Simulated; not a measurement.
# CO on a two-dimensional sheet of WS₂: a line through a two-coordinate scan, part 2 of 2

Aim: follow the energy of CO on a two-dimensional sheet of WS₂ (12 atoms of substrate and one adsorbate in a 2 × 2 cell) along one coordinate, distance C13-O14, with the other held at height of the CO axis above the plane of S9 = 1.76 Å.

DFT PBE+D3(BJ), scalar-relativistic, plane waves, PAW. The steps go on from the part before.

## Step 7: Grid point (2.239 Å, 1.76 Å)

The input, input.yaml:

```yaml
crystal:
  lattice:
    - [6.3190913775, 1.0e-10, 0.0]
    - [-3.1595456888, 5.4724936617, 0.0]
    - [0.0, 0.0, 21.1521285952]
  atoms:
    - { symbol: S, position: [0.1666666667, 0.3333333333, 0.1891062633] }
    - { symbol: S, position: [0.1666666667, 0.8333333333, 0.1891062633] }
    - { symbol: S, position: [0.6666666667, 0.3333333333, 0.1891062633] }
    - { symbol: S, position: [0.6666666667, 0.8333333333, 0.1891062633] }
    - { symbol: W, position: [0.3333333333, 0.1666666667, 0.2636171675] }
    - { symbol: W, position: [0.3333333333, 0.6666666667, 0.2636171675] }
    - { symbol: W, position: [0.8333333333, 0.1666666667, 0.2636171675] }
    - { symbol: W, position: [0.8333333333, 0.6666666667, 0.2636171675] }
    - { symbol: S, position: [0.1666666667, 0.3333333333, 0.3381280784] }
    - { symbol: S, position: [0.1666666667, 0.8333333333, 0.3381280784] }
    - { symbol: S, position: [0.6666666667, 0.3333333333, 0.3381280784] }
    - { symbol: S, position: [0.6666666667, 0.8333333333, 0.3381280784] }
    - { symbol: C, position: [0.7395051203, 0.8333333333, 0.4213348342] }
    - { symbol: O, position: [1.093828213, 0.8333333333, 0.4213348342] }
basis:
  ecutwfc: 420
kpoints:
  mp_grid: { grid: [6, 6, 1] }
hamiltonian:
  xc: pbe
  pseudopotentials: { kind: paw, paw: { folder: soft_1 } }
  dispersion: d3bj
scf:
  occupations: { method: gaussian, width: 0.05 }
output:
  forces: true
  eigenvalues: true
efield:
  axis: 3
  dipole_correction: true
  ramp_width: 0.04
```

The run is started by

```
> dft run input.yaml --threads 2 --pin off --max-ram 6144MiB --backend cpu --events-out ev --progress --plain --runs-dir out
```

The log of the run (excerpt; [...] marks lines left out):

```text
Warning: RAYON_NUM_THREADS=2 ignored (pool sized by the plan → 2); use --threads N
[...]
Pseudopotentials: kind: paw
Pseudopotential: S, paw, valence charge 6, recommended cutoff 420 eV (normal), <dir>
Pseudopotential: W, paw, valence charge 14, recommended cutoff 420 eV (normal), <dir>
Pseudopotential: C, paw, valence charge 4, recommended cutoff 420 eV (normal), <dir>
Pseudopotential: O, paw, valence charge 6, recommended cutoff 420 eV (normal), <dir>
Functional definition: PBE
[...]
Crystal: 14 atoms, lattice volume = 731.466 Å³
Basis set: ecut = 420 eV, 14291 PW (Γ), exchange–correlation on 90×90×288 points (8 copies of the dense FFT grid, shifted against one another)
Bands: 71, of which v1, the nominal top of the filled ones, is band 57 counted from 1 (56 counted from 0)
Symmetry: 1 space group operations
Space group: P1 (ITA 1), of the structure as read, at distance tolerance 9.0e-5 Å
[...]
SCF converged after 16 iterations
Free energy (F): -49582.552861 eV
[...]
E sigma→0 (E₀):  -49582.545988 eV
Entropy (-TS):   -0.013744 eV (-0.982 meV/atom)
Fermi energy:    -0.177561 eV
Dipole field:    D = -0.090023 V/Å  (p = -0.363902 e·Å, saw-weighted, corrected)
Work function:   Φ+ = 6.4957 eV   Φ− = 4.5915 eV
Levels:          The Fermi level and band energies are counted from a zero that moves with the ramp; work functions are not
[...]
--- Forces (eV/Å), atoms counted from 1 ---
  atom   1  S      0.00891643     0.09735010    -0.08398967
  atom   2  S     -0.04387943    -0.01735545    -0.13499110
  atom   3  S      0.02609781     0.01008338    -0.04338006
  atom   4  S      0.00120462    -0.02897527     0.01301280
  atom   5  W      0.06871679    -0.08436760     0.15435150
  atom   6  W     -0.49571054    -0.52511494     0.08598660
  atom   7  W      0.04021681     0.54509551    -0.44570285
  atom   8  W      0.50781479    -0.04204964    -0.12927018
[...]
--- Band table (eV; the first three rows and the last of 20) ---
[...]
```

It took 29 s on 2 threads of Intel Xeon 6975P-C (Granite Rapids), shared host; peak memory 1.4 GiB.

Read from this run: work function 6.50 eV (top face), 4.59 eV (bottom face); dipole along +c -0.364 e·Å per cell.

## Step 8: The run at (2.625 Å, 1.76 Å)

Changes to input.yaml since step 7:

```diff
@@ -18,4 +18,4 @@
     - { symbol: S, position: [0.6666666667, 0.8333333333, 0.3381280784] }
-    - { symbol: C, position: [0.7395051203, 0.8333333333, 0.4213348342] }
-    - { symbol: O, position: [1.093828213, 0.8333333333, 0.4213348342] }
+    - { symbol: C, position: [0.7089627546, 0.8333333333, 0.4213348342] }
+    - { symbol: O, position: [1.1243705788, 0.8333333333, 0.4213348342] }
 basis:
```

The run is started by

```
> dft run input.yaml --threads 2 --pin off --max-ram 6144MiB --backend cpu --events-out ev --progress --plain --runs-dir out
```

The log of the run (excerpt; [...] marks lines left out):

```text
Warning: RAYON_NUM_THREADS=2 ignored (pool sized by the plan → 2); use --threads N
[...]
[... 6 set-up lines as earlier in the session ...]
[...]
Crystal: 14 atoms, lattice volume = 731.466 Å³
Basis set: ecut = 420 eV, 14291 PW (Γ), exchange–correlation on 90×90×288 points (8 copies of the dense FFT grid, shifted against one another)
Bands: 71, of which v1, the nominal top of the filled ones, is band 57 counted from 1 (56 counted from 0)
[... 2 set-up lines as earlier in the session ...]
[...]
SCF converged after 17 iterations
Free energy (F): -49582.466953 eV
[...]
E sigma→0 (E₀):  -49582.457945 eV
Entropy (-TS):   -0.018017 eV (-1.287 meV/atom)
Fermi energy:    -0.266912 eV
Dipole field:    D = -0.098850 V/Å  (p = -0.399584 e·Å, saw-weighted, corrected)
Work function:   Φ+ = 6.6847 eV   Φ− = 4.5938 eV
Levels:          The Fermi level and band energies are counted from a zero that moves with the ramp; work functions are not
[...]
--- Forces (eV/Å), atoms counted from 1 ---
  atom   1  S     -0.02056721     0.05211246    -0.09375289
  atom   2  S     -0.02242242    -0.01240885    -0.00238594
  atom   3  S      0.04838452     0.01219054    -0.05408639
  atom   4  S     -0.01041145    -0.00601164     0.02930825
  atom   5  W      0.03539827     0.14415759     0.20048193
  atom   6  W     -0.41309154    -0.52855742     0.12032348
  atom   7  W     -0.01073632     0.59653745    -0.41850839
  atom   8  W      0.39333923    -0.28462787    -0.23302658
[...]
--- Band table (eV; the first three rows and the last of 20) ---
[...]
```

Wall time 31 s (2 threads of Intel Xeon 6975P-C (Granite Rapids), shared host); peak memory 1.4 GiB.

This gives work function 6.68 eV (top face), 4.59 eV (bottom face); dipole along +c -0.400 e·Å per cell.

## Step 9: The run at (3.040 Å, 1.76 Å)

Changes to input.yaml since step 8:

```diff
@@ -18,4 +18,4 @@
     - { symbol: S, position: [0.6666666667, 0.8333333333, 0.3381280784] }
-    - { symbol: C, position: [0.7089627546, 0.8333333333, 0.4213348342] }
-    - { symbol: O, position: [1.1243705788, 0.8333333333, 0.4213348342] }
+    - { symbol: C, position: [0.6761257551, 0.8333333333, 0.4213348342] }
+    - { symbol: O, position: [1.1572075782, 0.8333333333, 0.4213348342] }
 basis:
```

The run is started by

```
> dft run input.yaml --threads 2 --pin off --max-ram 6144MiB --backend cpu --events-out ev --progress --plain --runs-dir out
```

The log of the run (excerpt; [...] marks lines left out):

```text
[...]
SCF converged after 20 iterations
Free energy (F): -49582.547654 eV
[...]
E sigma→0 (E₀):  -49582.536514 eV
Entropy (-TS):   -0.022281 eV (-1.591 meV/atom)
Fermi energy:    -0.352596 eV
Dipole field:    D = -0.102327 V/Å  (p = -0.413641 e·Å, saw-weighted, corrected)
Work function:   Φ+ = 6.8107 eV   Φ− = 4.6462 eV
Levels:          The Fermi level and band energies are counted from a zero that moves with the ramp; work functions are not
[...]
--- Forces (eV/Å), atoms counted from 1 ---
  atom   1  S     -0.05388375     0.01494950    -0.08980883
  atom   2  S     -0.00405569    -0.01757940     0.03814451
  atom   3  S      0.06095485     0.00841548    -0.07943248
  atom   4  S     -0.00307604     0.01222384     0.03300472
  atom   5  W      0.00472990     0.19413457     0.21728014
  atom   6  W     -0.35884903    -0.40642414    -0.04067201
  atom   7  W     -0.00336093     0.58180362    -0.36077589
  atom   8  W      0.35921106    -0.36061387    -0.13962620
[...]
--- Band table (eV; the first three rows and the last of 20) ---
[...]
```

Run time: 33 s. Hardware: 2 threads of Intel Xeon 6975P-C (Granite Rapids), shared host; peak memory 1.4 GiB.

From the log: work function 6.81 eV (top face), 4.65 eV (bottom face); dipole along +c -0.414 e·Å per cell.

## Step 10: The line in numbers

This closing draws on all 2 parts.

| distance C13-O14 (Å) | step | energy (eV) | slope (eV per Å) |
| --- | --- | --- | --- |
| 1.040 | – | 0.8 | −17.0 |
| 1.140 | 3 | 0.0 | −1.4 |
| 1.309 | 4 | 0.7 | 7.9 |
| 1.571 | 5 | 2.9 | 7.2 |
| 1.885 | 6 | 4.5 | 3.1 |
| 2.239 | 7 | 5.2 | 0.8 |
| 2.625 | 8 | 5.2 | −0.2 |
| 3.040 | 9 | 5.2 | −0.1 |

Energies count from the lowest point of the line. Rows without a step come from runs not printed here or follow by symmetry. Slopes come from the forces (and the stress, where the cell changes), not from differences of energies.

What this shows: Of the points computed the energy is lowest at 1.140 Å. The highest point computed, at 2.625 Å, lies 5.2 eV above the lowest. This is one cut through a surface in two coordinates; the map's lowest point lies off it. The gap on the mesh closes on part of the grid. Spin-orbit coupling is left out, which matters for the bands of W. Spin polarisation is off in the runs that give these values; a magnetic solution could lie lower.

The gaps are Kohn-Sham values of a semilocal functional, not quasiparticle or optical gaps. Such gaps usually fall short of the measured ones.
